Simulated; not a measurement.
# Na3Sb: a point defect seen from the nuclei (Be on a Na site), part 3 of 3

Wanted: the field gradients around Be on a Na site in Na3Sb, cell charge +1, before and after the neighbours move. The cell is a supercell built from an entry of the Crystallography Open Database (COD). Planned: a single point, then a relaxation, then a check of algorithm with chi_scale with accuracy.

DFT, PBE, plane-wave PAW, default files, scalar-relativistic, as far as a step names no other.

### 4 Settings changed: scf.algorithm = density_mixing, scf.initial_density.chi_scale = 0.0, accuracy = high

Contents of input.yaml:

```yaml
crystal:
  lattice:
    - [-8.0325025739, 4.6375675233, 9.496]
    - [8.0325025739, -4.6375675233, 9.496]
    - [2.6775008579, 4.6375675233, -9.496]
  atoms:
    - { symbol: Be, position: [0.125, 0.125, 0.0] }
    - { symbol: Na, position: [0.625, 0.625, 0.0] }
    - { symbol: Na, position: [0.625, 0.125, 0.5] }
    - { symbol: Na, position: [0.125, 0.625, 0.5] }
    - { symbol: Na, position: [0.375, 0.375, 0.0] }
    - { symbol: Na, position: [0.875, 0.875, 0.0] }
    - { symbol: Na, position: [0.875, 0.375, 0.5] }
    - { symbol: Na, position: [0.375, 0.875, 0.5] }
    - { symbol: Na, position: [0.6248333334, 0.4581666666, 0.5] }
    - { symbol: Na, position: [0.1248333334, 0.9581666666, 0.5] }
    - { symbol: Na, position: [0.1248333334, 0.4581666666, 0.0] }
    - { symbol: Na, position: [0.6248333334, 0.9581666666, 0.0] }
    - { symbol: Na, position: [0.2081666666, 0.3748333334, 0.5] }
    - { symbol: Na, position: [0.7081666667, 0.8748333334, 0.5] }
    - { symbol: Na, position: [0.7081666667, 0.3748333334, 0.0] }
    - { symbol: Na, position: [0.2081666666, 0.8748333334, 0.0] }
    - { symbol: Na, position: [0.7918333333, 0.6251666666, 0.5] }
    - { symbol: Na, position: [0.2918333334, 0.1251666666, 0.5] }
    - { symbol: Na, position: [0.2918333334, 0.6251666666, 0.0] }
    - { symbol: Na, position: [0.7918333333, 0.1251666666, 0.0] }
    - { symbol: Na, position: [0.3751666666, 0.5418333333, 0.5] }
    - { symbol: Na, position: [0.8751666666, 0.0418333334, 0.5] }
    - { symbol: Na, position: [0.8751666666, 0.5418333333, 0.0] }
    - { symbol: Na, position: [0.3751666666, 0.0418333334, 0.0] }
    - { symbol: Sb, position: [0.4583333334, 0.2916666666, 0.5] }
    - { symbol: Sb, position: [0.9583333334, 0.7916666666, 0.5] }
    - { symbol: Sb, position: [0.9583333334, 0.2916666666, 0.0] }
    - { symbol: Sb, position: [0.4583333334, 0.7916666666, 0.0] }
    - { symbol: Sb, position: [0.5416666666, 0.7083333334, 0.5] }
    - { symbol: Sb, position: [0.0416666667, 0.2083333334, 0.5] }
    - { symbol: Sb, position: [0.0416666667, 0.7083333334, 0.0] }
    - { symbol: Sb, position: [0.5416666666, 0.2083333334, 0.0] }
total_charge: 1
kpoints:
  mp_grid: { grid: [4, 4, 4] }
scf:
  occupations: { method: fermi_dirac, width: 0.01 }
  algorithm: density_mixing
  initial_density: { chi_scale: 0.0 }
hamiltonian:
  xc: pbe
  pseudopotentials: { kind: paw }
output:
  forces: true
  stress: true
  populations: true
  efg:
    quadrupole_moments_barn: { Be: 0.05288, Na: 0.104, Sb: -0.543 }
    contact_densities: true
accuracy: high
```

Run with:

```console
dft run input.yaml --threads 4 --pin off --max-ram 8192MiB --backend cpu --events-out ev --progress --plain --runs-dir out
```

What it wrote:

```text
Warning: RAYON_NUM_THREADS=4 ignored (pool sized by the plan → 4); use --threads N
Sb: output.efg is read without spin–orbit coupling, which moves field gradients at and beside such atoms by some per cent and up to a factor of two; PAW files take it under magnetization.noncollinear and magnetization.spin_orbit
Engine: dft, x86_64-unknown-linux-gnu
Pseudopotentials: kind: paw
Pseudopotential: Be, paw, valence charge 2, recommended cutoff 420 eV (normal), Be.paw
Pseudopotential: Na, paw, valence charge 9, recommended cutoff 420 eV (normal), Na.paw
Pseudopotential: Sb, paw, valence charge 15, recommended cutoff 420 eV (normal), Sb.paw
Functional definition: PBE
  parameter kappa = 0.804
  parameter beta = 0.06672455060314922
  exchange = pbe_x(kappa = kappa, mu = beta*pi^2/3)
  correlation = pbe_c(beta = beta)
Crystal: 32 atoms, lattice volume = 943.302 Å³
Basis set: ecut = 420 eV, 18425 PW (Γ), exchange–correlation on 216×216×180 points (8 copies of the dense FFT grid, shifted against one another)
Bands: 197, of which v1, the nominal top of the filled ones, is band 164 counted from 1 (163 counted from 0)
Symmetry: 4 space group operations
Space group: Fmm2 (ITA 42), of the structure as read, at distance tolerance 9.8e-5 Å
k-points: 18 of 64 (time reversal used)
Non-local potential: Be, projectors of the file, l = 0: 2, l = 1: 2, l = 2: 1
Non-local potential: Na, projectors of the file, l = 0: 3, l = 1: 2, l = 2: 1
Non-local potential: Sb, projectors of the file, l = 0: 2, l = 1: 2, l = 2: 2, l = 3: 2
PAW form: soft (Blöchl's): semilocal exchange-correlation on the pseudo side does not see the compensation charge
PAW one-centre angular grid: Be, 110 points (default); XC on 64 Gauss nodes
PAW one-centre angular grid: Na, 110 points (default); XC on 64 Gauss nodes
PAW one-centre angular grid: Sb, 590 points (default); XC on 64 Gauss nodes
Initial density: superposition of atomic densities (chi_scale 0, normalization cell)
Initial wavefunctions: pseudopotential atomic-orbital guess
Functional: x = pbe(κ = 0.804, μ = 0.2195149727645171), c = pbe(β = 0.06672455060314922)
SCF iter   1: F=—  HF=-86176.621795 eV  |F-HF|=—  |Δ(HF+E_count)|=         —  Δρ=2.22e-2  dr2=1.76e1  ethr=3.10e-3  ⟨swp⟩=6.8  Hψ=13338  notcnv=0  defer=66
preconditioner: auto → Resta (q_TF=auto, 2.288 Å⁻¹)  ε∞=3.1  [insulator: Δε(μ)=0.941 eV  Ē_g=6.730 eV  σ=0.010 eV  W_gap=1.00  n_scr=182 (ndim 8)  ℏωp=9.7 eV  f_vac=0.000  D(μ)=0.00/eV (n_scr^D=0)  ε∞_Penn≈3.1]
SCF iter   2: F=—  HF=-86172.443839 eV  |F-HF|=—  |Δ(HF+E_count)|=    4.18e0  Δρ=1.02e-2  dr2=3.28e0  ethr=3.10e-3  ⟨swp⟩=3.0  Hψ=4743  notcnv=0  defer=462
SCF iter   3: F=—  HF=-86171.730831 eV  |F-HF|=—  |Δ(HF+E_count)|=   7.13e-1  Δρ=3.66e-3  dr2=2.96e-1  ethr=1.00e-3  ⟨swp⟩=2.8  Hψ=4645  notcnv=0  defer=460
SCF iter   4: F=—  HF=-86171.736071 eV  |F-HF|=—  |Δ(HF+E_count)|=   5.24e-3  Δρ=1.63e-3  dr2=5.15e-2  ethr=9.03e-5  ⟨swp⟩=2.9  Hψ=3903  notcnv=0  defer=460
SCF iter   5: F=—  HF=-86171.747332 eV  |F-HF|=—  |Δ(HF+E_count)|=   1.13e-2  Δρ=4.51e-4  dr2=4.99e-3  ethr=1.57e-5  ⟨swp⟩=2.9  Hψ=3821  notcnv=0  defer=460
SCF iter   6: F=—  HF=-86171.748917 eV  |F-HF|=—  |Δ(HF+E_count)|=   1.59e-3  Δρ=1.53e-4  dr2=7.10e-4  ethr=1.52e-6  ⟨swp⟩=2.0  Hψ=5554  notcnv=0  defer=460
SCF iter   7: F=—  HF=-86171.749445 eV  |F-HF|=—  |Δ(HF+E_count)|=   5.28e-4  Δρ=1.18e-4  dr2=8.86e-4  ethr=2.16e-7  ⟨swp⟩=2.0  Hψ=3946  notcnv=0  defer=460
SCF iter   8: F=—  HF=-86171.749349 eV  |F-HF|=—  |Δ(HF+E_count)|=   9.52e-5  Δρ=3.49e-5  dr2=4.45e-5  ethr=2.16e-7  ⟨swp⟩=2.0  Hψ=3521  notcnv=0  defer=460
SCF iter   9: F=—  HF=-86171.749619 eV  |F-HF|=—  |Δ(HF+E_count)|=   2.70e-4  Δρ=9.67e-6  dr2=1.90e-6  ethr=1.36e-8  ⟨swp⟩=2.0  Hψ=3996  notcnv=0  defer=460
SCF iter  10: F=—  HF=-86171.749619 eV  |F-HF|=—  |Δ(HF+E_count)|=   2.84e-7  Δρ=3.26e-6  dr2=1.95e-7  ethr=5.80e-10  ⟨swp⟩=2.0  Hψ=5627  notcnv=0  defer=460
iter 11 met the thresholds in force, and the SCF goes on for the forces or the stress (scf.convergence.dr2_threshold)
SCF iter  11: F=-86171.749619 eV  HF=-86171.749619 eV  |F-HF|=1.83e-9  |Δ(HF+E_count)|=   6.18e-8  Δρ=8.64e-7  dr2=1.44e-8  ethr=3.05e-11  ⟨swp⟩=13.7  Hψ=18707  notcnv=0
SCF iter  12: F=—  HF=-86171.749619 eV  |F-HF|=—  |Δ(HF+E_count)|=   5.24e-9  Δρ=2.26e-7  dr2=7.70e-10  ethr=4.38e-12  ⟨swp⟩=2.0  Hψ=5627  notcnv=0
SCF iter  13: F=-86171.749619 eV  HF=-86171.749619 eV  |F-HF|=2.91e-11  |Δ(HF+E_count)|=  5.82e-10  Δρ=7.20e-8  dr2=8.57e-11  ethr=1.00e-12  ⟨swp⟩=4.0  Hψ=10106  notcnv=0
SCF 1 converged in 13 iterations: F = -86171.749619 eV  dr2 = 8.57e-11
SCF converged after 13 iterations
Free energy (F): -86171.749619 eV
Harris-Foulkes:  -86171.749619 eV  (|F-HF|=2.91e-11)
Internal energy: -86171.747478 eV  (E = F + TS)
E sigma→0 (E₀):  -86171.748549 eV
Entropy (-TS):   -0.002142 eV (-0.067 meV/atom)
Fermi energy:    3.708169 eV
--- Per-component energies (eV) ---
  E_band       = -6879.043388
  E_kinetic    = 4439.508862
  E_local      = -46624.186235  (includes V_loc(G=0)·N_el)
  E_nonlocal   = 5555.589422
  E_hartree    = 18285.468054
  E_xc         = -2012.405736
  E_vxc        = -1928.779189  (∫ρ·V_xc dr)
  E_paw        = -42724.244681  (= ΣΔE_a)
  E_vpaw       = -4892.111495  (= ΣTr[D̂ρ^β])
  E_aug_tail   = -0.000703  (compensation charges beyond the density's cutoff)
  E_ewald      = -23091.476460
  E_smearing   = -0.002142  (= −TS)
  E_closure    = -0.000000  (closes the sum)
  E_deformation_potential = 9.577527  (in the stress; not in F)
  Σ components = -86171.749619   (vs F -86171.749619, Δ=0.00e0)
--- Forces (eV/Å), atoms counted from 1 ---
  atom   1  Be     0.00537133    -0.00310114     0.00000000
  atom   2  Na     0.17248780    -0.09958588     0.00000000
  atom   3  Na    -0.17330718    -0.09542674    -0.00000000
  atom   4  Na    -0.00401161     0.19780179    -0.00000000
  atom   5  Na     0.01887159    -0.01089552    -0.01101565
  atom   6  Na     0.01887159    -0.01089552     0.01101565
  atom   7  Na    -0.02030274     0.01172179    -0.00000000
  atom   8  Na    -0.02030274     0.01172179    -0.00000000
  atom   9  Na     0.01861480    -0.03090668     0.09804870
  atom  10  Na     0.03607338    -0.00066755     0.09804870
  atom  11  Na    -0.03524719     0.02034998     0.10201447
  atom  12  Na    -0.01724660     0.00995733     0.00859448
  atom  13  Na    -0.03169927    -0.02075340    -0.06435108
  atom  14  Na     0.00212334     0.03782908    -0.06435108
  atom  15  Na    -0.00154607     0.00089262    -0.30321331
  atom  16  Na     0.03166936    -0.01828431    -0.03771023
  atom  17  Na     0.03607338    -0.00066755    -0.09804870
  atom  18  Na     0.01861480    -0.03090668    -0.09804870
  atom  19  Na    -0.01724660     0.00995733    -0.00859448
  atom  20  Na    -0.03524719     0.02034998    -0.10201447
  atom  21  Na    -0.03169927    -0.02075340     0.06435108
  atom  22  Na     0.00212334     0.03782908     0.06435108
  atom  23  Na    -0.00154607     0.00089262     0.30321331
  atom  24  Na     0.03166936    -0.01828431     0.03771023
  atom  25  Sb    -0.01332169    -1.06981003     0.00000000
  atom  26  Sb     0.91982182     0.54644194     0.00000000
  atom  27  Sb    -0.92189540     0.53225656    -0.00000000
  atom  28  Sb     0.01493264    -0.00862137     0.00000000
  atom  29  Sb    -0.00647401     0.00373777     0.00000000
  atom  30  Sb    -0.00647401     0.00373777    -0.00000000
  atom  31  Sb     0.00512431    -0.00295852    -0.10424614
  atom  32  Sb     0.00512431    -0.00295852     0.10424614
  max |Σ_I F_I| component: 5.06e-7 eV/Å
--- Stress (GPa, compression-positive) ---
       -0.399312       0.001259       0.000000
        0.001259      -0.397858       0.000000
        0.000000       0.000000       0.888918
  P = ⅓ Tr σ = 0.0306 GPa (0.306 kbar)
--- PAW observables at the nuclei: V_zz in 10²¹ V/m², potentials from the cell's mean, atoms counted from 1 ---
  atom   1  Be V_zz =    +0.529994   η = 0.0037   by run symmetry: allowed   C_q = +0.6777 MHz
            electrostatic potential = -235.229407 V   contact ρ = 239.338364 e/Å³
  atom   2  Na V_zz =    +1.570501   η = 0.0364   by run symmetry: allowed   C_q = +3.9494 MHz
            electrostatic potential = -975.072567 V   contact ρ = 5905.899553 e/Å³
  atom   3  Na V_zz =    +1.571109   η = 0.0349   by run symmetry: allowed   C_q = +3.9509 MHz
            electrostatic potential = -975.081884 V   contact ρ = 5905.900223 e/Å³
  atom   4  Na V_zz =    +1.571109   η = 0.0349   by run symmetry: allowed   C_q = +3.9509 MHz
            electrostatic potential = -975.081884 V   contact ρ = 5905.900223 e/Å³
  atom   5  Na V_zz =    +1.690677   η = 0.0093   by run symmetry: allowed   C_q = +4.2516 MHz
            electrostatic potential = -975.482805 V   contact ρ = 5905.911631 e/Å³
  atom   6  Na V_zz =    +1.690677   η = 0.0093   by run symmetry: allowed   C_q = +4.2516 MHz
            electrostatic potential = -975.482805 V   contact ρ = 5905.911631 e/Å³
  atom   7  Na V_zz =    +1.702215   η = 0.0127   by run symmetry: allowed   C_q = +4.2806 MHz
            electrostatic potential = -975.448936 V   contact ρ = 5905.918035 e/Å³
  atom   8  Na V_zz =    +1.702215   η = 0.0127   by run symmetry: allowed   C_q = +4.2806 MHz
            electrostatic potential = -975.448936 V   contact ρ = 5905.918035 e/Å³
  atom   9  Na V_zz =    -0.463127   η = 0.0811   by run symmetry: allowed   C_q = -1.1646 MHz
            electrostatic potential = -975.021847 V   contact ρ = 5905.497898 e/Å³
  atom  10  Na V_zz =    -0.463127   η = 0.0811   by run symmetry: allowed   C_q = -1.1646 MHz
            electrostatic potential = -975.021847 V   contact ρ = 5905.497898 e/Å³
  atom  11  Na V_zz =    -0.458629   η = 0.0843   by run symmetry: allowed   C_q = -1.1533 MHz
            electrostatic potential = -975.049522 V   contact ρ = 5905.496272 e/Å³
  atom  12  Na V_zz =    -0.544854   η = 0.0604   by run symmetry: allowed   C_q = -1.3701 MHz
            electrostatic potential = -975.166742 V   contact ρ = 5905.524121 e/Å³
  atom  13  Na V_zz =    -0.548284   η = 0.4732   by run symmetry: allowed   C_q = -1.3788 MHz
            electrostatic potential = -974.984488 V   contact ρ = 5905.424102 e/Å³
  atom  14  Na V_zz =    -0.548284   η = 0.4732   by run symmetry: allowed   C_q = -1.3788 MHz
            electrostatic potential = -974.984488 V   contact ρ = 5905.424102 e/Å³
  atom  15  Na V_zz =    -0.613017   η = 0.0057   by run symmetry: allowed   C_q = -1.5416 MHz
            electrostatic potential = -974.582200 V   contact ρ = 5905.732750 e/Å³
  atom  16  Na V_zz =    -0.489153   η = 0.5382   by run symmetry: allowed   C_q = -1.2301 MHz
            electrostatic potential = -974.931985 V   contact ρ = 5905.406299 e/Å³
  atom  17  Na V_zz =    -0.463127   η = 0.0811   by run symmetry: allowed   C_q = -1.1646 MHz
            electrostatic potential = -975.021847 V   contact ρ = 5905.497898 e/Å³
  atom  18  Na V_zz =    -0.463127   η = 0.0811   by run symmetry: allowed   C_q = -1.1646 MHz
            electrostatic potential = -975.021847 V   contact ρ = 5905.497898 e/Å³
  atom  19  Na V_zz =    -0.544854   η = 0.0604   by run symmetry: allowed   C_q = -1.3701 MHz
            electrostatic potential = -975.166742 V   contact ρ = 5905.524121 e/Å³
  atom  20  Na V_zz =    -0.458629   η = 0.0843   by run symmetry: allowed   C_q = -1.1533 MHz
            electrostatic potential = -975.049522 V   contact ρ = 5905.496272 e/Å³
  atom  21  Na V_zz =    -0.548284   η = 0.4732   by run symmetry: allowed   C_q = -1.3788 MHz
            electrostatic potential = -974.984488 V   contact ρ = 5905.424102 e/Å³
  atom  22  Na V_zz =    -0.548284   η = 0.4732   by run symmetry: allowed   C_q = -1.3788 MHz
            electrostatic potential = -974.984488 V   contact ρ = 5905.424102 e/Å³
  atom  23  Na V_zz =    -0.613017   η = 0.0057   by run symmetry: allowed   C_q = -1.5416 MHz
            electrostatic potential = -974.582200 V   contact ρ = 5905.732750 e/Å³
  atom  24  Na V_zz =    -0.489153   η = 0.5382   by run symmetry: allowed   C_q = -1.2301 MHz
            electrostatic potential = -974.931985 V   contact ρ = 5905.406299 e/Å³
  atom  25  Sb V_zz =   +26.452019   η = 0.1168   by run symmetry: allowed   C_q = -347.3066 MHz
            electrostatic potential = -8402.683161 V   contact ρ = 1350069.273707 e/Å³
  atom  26  Sb V_zz =   +26.452019   η = 0.1168   by run symmetry: allowed   C_q = -347.3066 MHz
            electrostatic potential = -8402.683161 V   contact ρ = 1350069.273707 e/Å³
  atom  27  Sb V_zz =   +26.732047   η = 0.1044   by run symmetry: allowed   C_q = -350.9833 MHz
            electrostatic potential = -8402.694554 V   contact ρ = 1350069.144552 e/Å³
  atom  28  Sb V_zz =    +0.193513   η = 0.7645   by run symmetry: allowed   C_q = -2.5408 MHz
            electrostatic potential = -8403.264919 V   contact ρ = 1350060.796885 e/Å³
  atom  29  Sb V_zz =    +2.242083   η = 0.1461   by run symmetry: allowed   C_q = -29.4378 MHz
            electrostatic potential = -8403.369410 V   contact ρ = 1350061.370949 e/Å³
  atom  30  Sb V_zz =    +2.242083   η = 0.1461   by run symmetry: allowed   C_q = -29.4378 MHz
            electrostatic potential = -8403.369410 V   contact ρ = 1350061.370949 e/Å³
  atom  31  Sb V_zz =    +4.855766   η = 0.1926   by run symmetry: allowed   C_q = -63.7547 MHz
            electrostatic potential = -8403.281129 V   contact ρ = 1350062.123838 e/Å³
  atom  32  Sb V_zz =    +4.855766   η = 0.1926   by run symmetry: allowed   C_q = -63.7547 MHz
            electrostatic potential = -8403.281129 V   contact ρ = 1350062.123838 e/Å³
--- Band table (eV; the first three rows and the last of 18) ---
[... 4 lines left out ...]
--- Löwdin populations: 32 sites ---
  site symbol       q [e]
     0     Be      1.0240
     1     Na      8.4747
     2     Na      8.4758
     3     Na      8.4758
     4     Na      8.4913
     5     Na      8.4913
     6     Na      8.4912
     7     Na      8.4912
     8     Na      8.4800
     9     Na      8.4800
    10     Na      8.4814
    11     Na      8.4854
    12     Na      8.4876
    13     Na      8.4876
    14     Na      8.4953
    15     Na      8.4851
    16     Na      8.4800
    17     Na      8.4800
    18     Na      8.4854
    19     Na      8.4814
    20     Na      8.4876
    21     Na      8.4876
    22     Na      8.4953
    23     Na      8.4851
    24     Sb     16.2963
    25     Sb     16.2963
    26     Sb     16.2963
    27     Sb     16.3716
    28     Sb     16.3543
    29     Sb     16.3543
    30     Sb     16.3433
    31     Sb     16.3433
  spilling = 0.003550 (of n_electrons = 328.000000)
```

It took 2.1 min on 4 threads of an x86-64 CPU, shared host; peak memory 5 GiB.

State: no gap over 0.1 eV on the mesh, largest force 1.070 eV/Å, pressure 0.0 GPa.

Beside the values of step 2 (V_zz in 10²¹ V/m²; 11 of 15 rows, with the four largest changes of size):

| site | atoms | V_zz, PBE | V_zz, new settings | η, PBE | η, new settings |
| --- | --- | --- | --- | --- | --- |
| Be | 1 | 0.53 | 0.53 | 0.00 | 0.00 |
| Sb27 | 27 | 26.7 | 26.7 | 0.10 | 0.10 |
| Sb25 | 25, 26 | 26.5 | 26.5 | 0.12 | 0.12 |
| Na16 | 16, 24 | -0.49 | -0.49 | 0.54 | 0.54 |
| Na13 | 13, 14, 21, … | -0.55 | -0.55 | 0.47 | 0.47 |
| Na11 | 11, 20 | -0.46 | -0.46 | 0.08 | 0.08 |
| Na9 | 9, 10, 17, … | -0.46 | -0.46 | 0.08 | 0.08 |
| Na5 | 5, 6 | 1.69 | 1.69 | 0.01 | 0.01 |
| Na2 | 2, 3, 4 | 1.57 | 1.57 | 0.04 | 0.04 |
| Sb31 | 31, 32 | 4.86 | 4.86 | 0.19 | 0.19 |
| Sb29 | 29, 30 | 2.24 | 2.24 | 0.15 | 0.15 |

The sizes of the gradients above 0.15 moved by less than 0.1 % at any site. The free energy stayed within 0.1 meV/atom.

### 5 From gradients to spectra (values of step 3)

²³Na (I = 3/2, Q = 104.0 mb) at 11.7 T, Larmor frequency 131.8 MHz. Second-order quadrupolar shifts of the central transition; chemical shifts are not computed, so all sites share one zero.

```
site  count  C_Q (MHz)     η  ν_Q (MHz)  δ_QIS (ppm)
Na13      4      -1.59  0.18      0.795         -3.7
Na16      2      -1.14  0.31      0.570         -1.9
Na11      2     -0.839  0.68      0.419         -1.2
 Na9      4     -0.993  0.54      0.497         -1.6
 Na5      2       4.29  0.06       2.14        -26.5
 Na3      2       3.46  0.04       1.73        -17.2
```

²³Na central transition, static powder:

(kHz, intensity): (-13.2, 0), (-12.0, 2), (-10.8, 4), (-9.5, 3), (-8.3, 3), (-7.1, 8), (-5.8, 5), (-4.6, 4), (-3.4, 4), (-2.1, 13), (-0.9, 85), (0.3, 100), (1.6, 7), (2.8, 4), (4.0, 6), (5.2, 2), (6.5, 3), (7.7, 0)

### 6 Results

The summary covers parts 1 to 3.

```
                                                                                                                       quantity                                                                                                                         value
                                                                                                                 state (step 3)                                                           gap on the mesh 0.11 eV, largest force 0.015 eV/Å, pressure 0.2 GPa
                                                                                               V_zz by site, step 3 (10²¹ V/m²)                                   Be 0.67, Sb27 15.58, Sb25 15.02, Na13 -0.63, Na16 -0.45, Na11 -0.33, Na9 -0.40, Na5 1.71, …
                                                                                                    largest C_Q in size, step 3                                                                                                        205 MHz, ¹²¹Sb at Sb27
                                                                                           step 3 (ions relaxed) against step 2  15 % in the median, over a factor of two at the site that moves most (small gradients counted from 0.15; Sb28, 0.19 to 1.32)
step 4 (scf.algorithm = density_mixing, scf.initial_density.chi_scale = 0.0, accuracy = high) against step 2, before relaxation                                                                                                   less than 0.1 % at any site
```

In words: Site Sb27 (1 Be at 2.63 Å; also 8 Na at 3.23–3.35 Å) carries the largest gradient. The runs allow no spin. The relaxation kept the symmetry Fmm2, so a distorted place of lower energy may have been missed. Relaxing moved atoms by up to 0.46 Å and single gradients by over a factor of two at the worst site (15 % in the median) (gradients over 0.15 counted), so at some sites the starting positions were a poor guide. At 11.7 T the ²³Na line of the largest coupling listed spans about 7.6 kHz under magic-angle spinning and 19 kHz static, from the quadrupolar part alone (no shift anisotropy). The defect repeats with the cell of 32 atoms, so it feels its images: sites between two images don't show the values beside a lone defect, and zeros or small values of η there can come from the images' arrangement. Na and Sb carry a gradient in the pure host already, so the values there aren't the defect's effect alone. The relaxation keeps the site symmetry mm2 of the start, so the impurity can move only along its axis; a start off the site could end lower. A uniform background compensates the cell's charge. In separate tests V_zz from these PAW files lay typically within 2 to 3 % of all-electron values, with misses above 10 % on Sb. With a gap of 0.1 eV on this mesh, small gradients can still move by 0.1 × 10²¹ V/m² or more as the k-mesh gets denser. The gap, too, lacks spin–orbit coupling.
